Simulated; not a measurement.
**SiH3Br (singlet): B2PLYP, PBE-QIDH, RKS PBE0 over a scan of the distance Br1–H2 along a hydrogen transfer, cc-pVDZ**

Aim: run SiH3Br (singlet) with these functionals over a scan of the distance Br1–H2 along a hydrogen transfer, and hold them against the top wave-function level at the same points.

Computed with an electronic-structure code, Gaussian basis. Level: cc-pVDZ, all electrons in the functionals, frozen cores in the correlation of double hybrids and RPA.

To be run: B2PLYP, PBE-QIDH, RKS PBE0, at 1.321 Å; 1.421 Å; 1.482 Å; 1.543 Å; 1.604 Å; 1.665 Å; 1.727 Å; 1.788 Å; 1.849 Å.

3 further runs of the same task are left out: 1 for a mislabelled method, 2 that didn't finish.

### Step 1. The system

The geometry derives from fragments relaxed apart (PBE0/def2-TZVP) and kept rigid, so it is no stationary point. A hydrogen atom is moved between rigid fragments. No spin-orbit coupling is included. The filled d shell of Br may be among the frozen orbitals whatever the setting's name suggests; the logs give the count.

5 atoms, charge 0, spin multiplicity 1.

Atoms are counted from 1 here; the program's logs count them from 0.

Bond lengths: Br1–H2 1.421 Å, Si3–H4 1.526 Å, Si3–H5 1.526 Å. Angles: H4–Si3–H5 91.2°.

No dispersion term is added.

The geometry shown and the zero of energy belong to the point 1.421 Å. The yardstick, RCCSDT(Q), and other wave-function levels (R restricted, U unrestricted, valence and pair active spaces) come from earlier runs.

### Step 2. B2PLYP, 1.321 Å

Contents of in.yaml:

```yaml
crystal:
  periodic: [false, false, false]
  atoms:
    - {symbol: Br, position_ang: [-0.914926, 0.015876, 0.000000]}
    - {symbol: H, position_ang: [0.406074, 0.015876, 0.000000]}
    - {symbol: Si, position_ang: [2.374074, 0.015876, 0.000000]}
    - {symbol: H, position_ang: [2.986254, -0.858408, 1.090012]}
    - {symbol: H, position_ang: [2.986254, -0.858408, -1.090012]}
basis:
  gaussian: {orbitals: cc-pVDZ}
magnetization: {spin_polarized: true, initial_magnetization: 0}
hamiltonian: {xc: {name: B2PLYP}}
correlation: {electrons: outside_noble_gas}
```

On the command line:

```bash
> dft run in.yaml --threads 1 --pin off --events-out ev --progress --plain --max-ram 2393MiB
```

Log, shortened:

```text
Functional definition: B2PLYP
  name "B2PLYP"
  cite "Grimme, J. Chem. Phys. 124, 034108 (2006) doi:10.1063/1.2148954"
  cite "Becke, Phys. Rev. A 38, 3098 (1988) doi:10.1103/PhysRevA.38.3098"
  cite "Lee, Yang & Parr, Phys. Rev. B 37, 785 (1988) doi:10.1103/PhysRevB.37.785"
[...]
631 factors; integrals over basis functions are off by at most 1.3e-3 eV
[...]
mean field -77951.81345441 eV, -2864.6763068125 hartree, gradient 1.2e-6 eV, S^2 0.012372; 3 other end points of the search recorded, 0 dependent functions left out
19 core orbitals not correlated: weight in the atoms' cores, before any rotation towards them, 1.000 or more for the frozen orbitals, at most 0.000 for the correlated occupied ones
reference -77951.81359629 eV, -2864.6763120268 hartree; 7, 7 occupied and 34, 34 virtual orbitals, 631 factors
second order -7.49695831 eV of doubles, -0.00000000 eV of singles
Total energy: -77953.83777504 eV, -2864.7506992236 hartree
```

It took 8 s on 1 thread of Arm Neoverse V2, shared host.

From the report: ⟨S²⟩ of the determinant 0.012 (pure singlet: 0.00).

### Step 3. B2PLYP, 1.421 Å

Contents of in.yaml:

```yaml
crystal:
  periodic: [false, false, false]
  atoms:
    - {symbol: Br, position_ang: [-0.915831, 0.015876, 0.000000]}
    - {symbol: H, position_ang: [0.504769, 0.015876, 0.000000]}
    - {symbol: Si, position_ang: [2.373169, 0.015876, 0.000000]}
    - {symbol: H, position_ang: [2.985350, -0.858408, 1.090012]}
    - {symbol: H, position_ang: [2.985350, -0.858408, -1.090012]}
basis:
  gaussian: {orbitals: cc-pVDZ}
magnetization: {spin_polarized: true, initial_magnetization: 0}
hamiltonian: {xc: {name: B2PLYP}}
correlation: {electrons: outside_noble_gas}
```

Launched as before.

Log, shortened:

```text
Functional definition: B2PLYP
  name "B2PLYP"
  cite "Grimme, J. Chem. Phys. 124, 034108 (2006) doi:10.1063/1.2148954"
  cite "Becke, Phys. Rev. A 38, 3098 (1988) doi:10.1103/PhysRevA.38.3098"
  cite "Lee, Yang & Parr, Phys. Rev. B 37, 785 (1988) doi:10.1103/PhysRevB.37.785"
[...]
633 factors; integrals over basis functions are off by at most 1.4e-3 eV
[...]
mean field -77952.01742644 eV, -2864.6838026467 hartree, gradient 6.3e-6 eV, S^2 0.086656; 3 other end points of the search recorded, 0 dependent functions left out
19 core orbitals not correlated: weight in the atoms' cores, before any rotation towards them, 1.000 or more for the frozen orbitals, at most 0.000 for the correlated occupied ones
reference -77952.01756756 eV, -2864.6838078326 hartree; 7, 7 occupied and 34, 34 virtual orbitals, 633 factors
second order -7.54533709 eV of doubles, -0.00000000 eV of singles
Total energy: -77954.05480857 eV, -2864.7586750589 hartree
```

Wall time 7 s (1 thread of Arm Neoverse V2, shared host).

From the report: ⟨S²⟩ of the determinant 0.087 (pure singlet: 0.00).

### Step 4. B2PLYP, 1.482 Å

Contents of in.yaml:

```yaml
crystal:
  periodic: [false, false, false]
  atoms:
    - {symbol: Br, position_ang: [-0.916388, 0.015876, 0.000000]}
    - {symbol: H, position_ang: [0.565612, 0.015876, 0.000000]}
    - {symbol: Si, position_ang: [2.372612, 0.015876, 0.000000]}
    - {symbol: H, position_ang: [2.984792, -0.858408, 1.090012]}
    - {symbol: H, position_ang: [2.984792, -0.858408, -1.090012]}
basis:
  gaussian: {orbitals: cc-pVDZ}
magnetization: {spin_polarized: true, initial_magnetization: 0}
hamiltonian: {xc: {name: B2PLYP}}
correlation: {electrons: outside_noble_gas}
```

Same command.

Log, shortened:

```text
Functional definition: B2PLYP
  name "B2PLYP"
  cite "Grimme, J. Chem. Phys. 124, 034108 (2006) doi:10.1063/1.2148954"
  cite "Becke, Phys. Rev. A 38, 3098 (1988) doi:10.1103/PhysRevA.38.3098"
  cite "Lee, Yang & Parr, Phys. Rev. B 37, 785 (1988) doi:10.1103/PhysRevB.37.785"
[...]
630 factors; integrals over basis functions are off by at most 1.4e-3 eV
[...]
mean field -77952.02925087 eV, -2864.6842371864 hartree, gradient 4.8e-6 eV, S^2 0.165627; 3 other end points of the search recorded, 0 dependent functions left out
19 core orbitals not correlated: weight in the atoms' cores, before any rotation towards them, 1.000 or more for the frozen orbitals, at most 0.000 for the correlated occupied ones
reference -77952.02939145 eV, -2864.6842423525 hartree; 7, 7 occupied and 34, 34 virtual orbitals, 630 factors
second order -7.54481356 eV of doubles, -0.00000000 eV of singles
Total energy: -77954.06649111 eV, -2864.7591043842 hartree
```

Run time: 5.5 s. Hardware: 1 thread of Arm Neoverse V2, shared host.

From the report: ⟨S²⟩ of the determinant 0.166 (pure singlet: 0.00).

From 1.421 Å: -0.012 eV.

### Step 5. B2PLYP, 1.543 Å

Contents of in.yaml:

```yaml
crystal:
  periodic: [false, false, false]
  atoms:
    - {symbol: Br, position_ang: [-0.916942, 0.015876, 0.000000]}
    - {symbol: H, position_ang: [0.626058, 0.015876, 0.000000]}
    - {symbol: Si, position_ang: [2.372058, 0.015876, 0.000000]}
    - {symbol: H, position_ang: [2.984238, -0.858408, 1.090012]}
    - {symbol: H, position_ang: [2.984238, -0.858408, -1.090012]}
basis:
  gaussian: {orbitals: cc-pVDZ}
magnetization: {spin_polarized: true, initial_magnetization: 0}
hamiltonian: {xc: {name: B2PLYP}}
correlation: {electrons: outside_noble_gas}
```

Same command.

Log, shortened:

```text
Functional definition: B2PLYP
  name "B2PLYP"
  cite "Grimme, J. Chem. Phys. 124, 034108 (2006) doi:10.1063/1.2148954"
  cite "Becke, Phys. Rev. A 38, 3098 (1988) doi:10.1103/PhysRevA.38.3098"
  cite "Lee, Yang & Parr, Phys. Rev. B 37, 785 (1988) doi:10.1103/PhysRevB.37.785"
[...]
630 factors; integrals over basis functions are off by at most 1.4e-3 eV
[...]
mean field -77951.99707098 eV, -2864.6830545973 hartree, gradient 1.5e-6 eV, S^2 0.268797; 4 other end points of the search recorded, 0 dependent functions left out
19 core orbitals not correlated: weight in the atoms' cores, before any rotation towards them, 1.000 or more for the frozen orbitals, at most 0.000 for the correlated occupied ones
reference -77951.99721093 eV, -2864.6830597403 hartree; 7, 7 occupied and 34, 34 virtual orbitals, 630 factors
second order -7.50964312 eV of doubles, -0.00000000 eV of singles
Total energy: -77954.02481457 eV, -2864.7575727997 hartree
```

Wall time 7.5 s (1 thread of Arm Neoverse V2, shared host).

From the report: ⟨S²⟩ of the determinant 0.269 (pure singlet: 0.00).

From 1.421 Å: +0.030 eV.

### Step 6. B2PLYP, 1.604 Å

Contents of in.yaml:

```yaml
crystal:
  periodic: [false, false, false]
  atoms:
    - {symbol: Br, position_ang: [-0.917496, 0.015876, 0.000000]}
    - {symbol: H, position_ang: [0.686504, 0.015876, 0.000000]}
    - {symbol: Si, position_ang: [2.371504, 0.015876, 0.000000]}
    - {symbol: H, position_ang: [2.983685, -0.858408, 1.090012]}
    - {symbol: H, position_ang: [2.983684, -0.858408, -1.090012]}
basis:
  gaussian: {orbitals: cc-pVDZ}
magnetization: {spin_polarized: true, initial_magnetization: 0}
hamiltonian: {xc: {name: B2PLYP}}
correlation: {electrons: outside_noble_gas}
```

Same command.

Log, shortened:

```text
Functional definition: B2PLYP
  name "B2PLYP"
  cite "Grimme, J. Chem. Phys. 124, 034108 (2006) doi:10.1063/1.2148954"
  cite "Becke, Phys. Rev. A 38, 3098 (1988) doi:10.1103/PhysRevA.38.3098"
  cite "Lee, Yang & Parr, Phys. Rev. B 37, 785 (1988) doi:10.1103/PhysRevB.37.785"
[...]
630 factors; integrals over basis functions are off by at most 1.6e-3 eV
[...]
mean field -77951.94681465 eV, -2864.6812077111 hartree, gradient 1.2e-6 eV, S^2 0.386436; 4 other end points of the search recorded, 0 dependent functions left out
19 core orbitals not correlated: weight in the atoms' cores, before any rotation towards them, 1.000 or more for the frozen orbitals, at most 0.000 for the correlated occupied ones
reference -77951.94695394 eV, -2864.6812128298 hartree; 7, 7 occupied and 34, 34 virtual orbitals, 630 factors
second order -7.43714642 eV of doubles, -0.00000000 eV of singles
Total energy: -77953.95498347 eV, -2864.7550065540 hartree
```

Wall time 7 s (1 thread of Arm Neoverse V2, shared host).

From the report: ⟨S²⟩ of the determinant 0.386 (pure singlet: 0.00).

From 1.421 Å: +0.100 eV.

### Step 7. B2PLYP, 1.665 Å

Contents of in.yaml:

```yaml
crystal:
  periodic: [false, false, false]
  atoms:
    - {symbol: Br, position_ang: [-0.918050, 0.015876, 0.000000]}
    - {symbol: H, position_ang: [0.746950, 0.015876, 0.000000]}
    - {symbol: Si, position_ang: [2.370950, 0.015876, 0.000000]}
    - {symbol: H, position_ang: [2.983131, -0.858408, 1.090012]}
    - {symbol: H, position_ang: [2.983131, -0.858408, -1.090012]}
basis:
  gaussian: {orbitals: cc-pVDZ}
magnetization: {spin_polarized: true, initial_magnetization: 0}
hamiltonian: {xc: {name: B2PLYP}}
correlation: {electrons: outside_noble_gas}
```

Same command.

Log, shortened:

```text
Functional definition: B2PLYP
  name "B2PLYP"
  cite "Grimme, J. Chem. Phys. 124, 034108 (2006) doi:10.1063/1.2148954"
  cite "Becke, Phys. Rev. A 38, 3098 (1988) doi:10.1103/PhysRevA.38.3098"
  cite "Lee, Yang & Parr, Phys. Rev. B 37, 785 (1988) doi:10.1103/PhysRevB.37.785"
[...]
630 factors; integrals over basis functions are off by at most 1.8e-3 eV
[...]
mean field -77951.89353622 eV, -2864.6792497651 hartree, gradient 2.0e-6 eV, S^2 0.502483; 4 other end points of the search recorded, 0 dependent functions left out
19 core orbitals not correlated: weight in the atoms' cores, before any rotation towards them, 1.000 or more for the frozen orbitals, at most 0.000 for the correlated occupied ones
reference -77951.89367496 eV, -2864.6792548634 hartree; 7, 7 occupied and 34, 34 virtual orbitals, 630 factors
second order -7.33575251 eV of doubles, -0.00000000 eV of singles
Total energy: -77953.87432814 eV, -2864.7520425252 hartree
```

Wall time 7.5 s (1 thread of Arm Neoverse V2, shared host).

From the report: ⟨S²⟩ of the determinant 0.502 (pure singlet: 0.00). The determinant is far from a pure spin state, so its energy mixes those of several spin states (harmless only where they are near-degenerate, as at dissociation).

From 1.421 Å: +0.180 eV.

### Step 8. B2PLYP, 1.727 Å

Contents of in.yaml:

```yaml
crystal:
  periodic: [false, false, false]
  atoms:
    - {symbol: Br, position_ang: [-0.918613, 0.015876, 0.000000]}
    - {symbol: H, position_ang: [0.808387, 0.015876, 0.000000]}
    - {symbol: Si, position_ang: [2.370387, 0.015876, 0.000000]}
    - {symbol: H, position_ang: [2.982568, -0.858408, 1.090012]}
    - {symbol: H, position_ang: [2.982568, -0.858408, -1.090012]}
basis:
  gaussian: {orbitals: cc-pVDZ}
magnetization: {spin_polarized: true, initial_magnetization: 0}
hamiltonian: {xc: {name: B2PLYP}}
correlation: {electrons: outside_noble_gas}
```

The command is unchanged.

Log, shortened:

```text
Functional definition: B2PLYP
  name "B2PLYP"
  cite "Grimme, J. Chem. Phys. 124, 034108 (2006) doi:10.1063/1.2148954"
  cite "Becke, Phys. Rev. A 38, 3098 (1988) doi:10.1103/PhysRevA.38.3098"
  cite "Lee, Yang & Parr, Phys. Rev. B 37, 785 (1988) doi:10.1103/PhysRevB.37.785"
[...]
629 factors; integrals over basis functions are off by at most 2.0e-3 eV
[...]
mean field -77951.83812692 eV, -2864.6772135108 hartree, gradient 2.1e-6 eV, S^2 0.605067; 3 other end points of the search recorded, 0 dependent functions left out
19 core orbitals not correlated: weight in the atoms' cores, before any rotation towards them, 1.000 or more for the frozen orbitals, at most 0.000 for the correlated occupied ones
reference -77951.83826527 eV, -2864.6772185948 hartree; 7, 7 occupied and 34, 34 virtual orbitals, 629 factors
second order -7.21911901 eV of doubles, -0.00000000 eV of singles
Total energy: -77953.78742740 eV, -2864.7488489820 hartree
```

Wall time 8 s (1 thread of Arm Neoverse V2, shared host).

From the report: ⟨S²⟩ of the determinant 0.605 (pure singlet: 0.00). The determinant is far from a pure spin state, so its energy mixes those of several spin states (harmless only where they are near-degenerate, as at dissociation).

From 1.421 Å: +0.267 eV.

### Step 9. B2PLYP, 1.788 Å

Contents of in.yaml:

```yaml
crystal:
  periodic: [false, false, false]
  atoms:
    - {symbol: Br, position_ang: [-0.919166, 0.015876, 0.000000]}
    - {symbol: H, position_ang: [0.868834, 0.015876, 0.000000]}
    - {symbol: Si, position_ang: [2.369834, 0.015876, 0.000000]}
    - {symbol: H, position_ang: [2.982014, -0.858408, 1.090012]}
    - {symbol: H, position_ang: [2.982014, -0.858408, -1.090012]}
basis:
  gaussian: {orbitals: cc-pVDZ}
magnetization: {spin_polarized: true, initial_magnetization: 0}
hamiltonian: {xc: {name: B2PLYP}}
correlation: {electrons: outside_noble_gas}
```

Launched as before.

Log, shortened:

```text
Functional definition: B2PLYP
  name "B2PLYP"
  cite "Grimme, J. Chem. Phys. 124, 034108 (2006) doi:10.1063/1.2148954"
  cite "Becke, Phys. Rev. A 38, 3098 (1988) doi:10.1103/PhysRevA.38.3098"
  cite "Lee, Yang & Parr, Phys. Rev. B 37, 785 (1988) doi:10.1103/PhysRevB.37.785"
[...]
631 factors; integrals over basis functions are off by at most 1.2e-3 eV
[...]
mean field -77951.77152876 eV, -2864.6747660734 hartree, gradient 8.2e-6 eV, S^2 0.685603; 7 other end points of the search recorded, 0 dependent functions left out
19 core orbitals not correlated: weight in the atoms' cores, before any rotation towards them, 1.000 or more for the frozen orbitals, at most 0.000 for the correlated occupied ones
reference -77951.77166686 eV, -2864.6747711487 hartree; 7, 7 occupied and 34, 34 virtual orbitals, 631 factors
second order -7.10509033 eV of doubles, -0.00000000 eV of singles
Total energy: -77953.69004125 eV, -2864.7452701072 hartree
```

It took 9.5 s on 1 thread of Arm Neoverse V2, shared host.

From the report: ⟨S²⟩ of the determinant 0.686 (pure singlet: 0.00). The determinant is far from a pure spin state, so its energy mixes those of several spin states (harmless only where they are near-degenerate, as at dissociation).

From 1.421 Å: +0.365 eV.

[end of part 1 of 3]
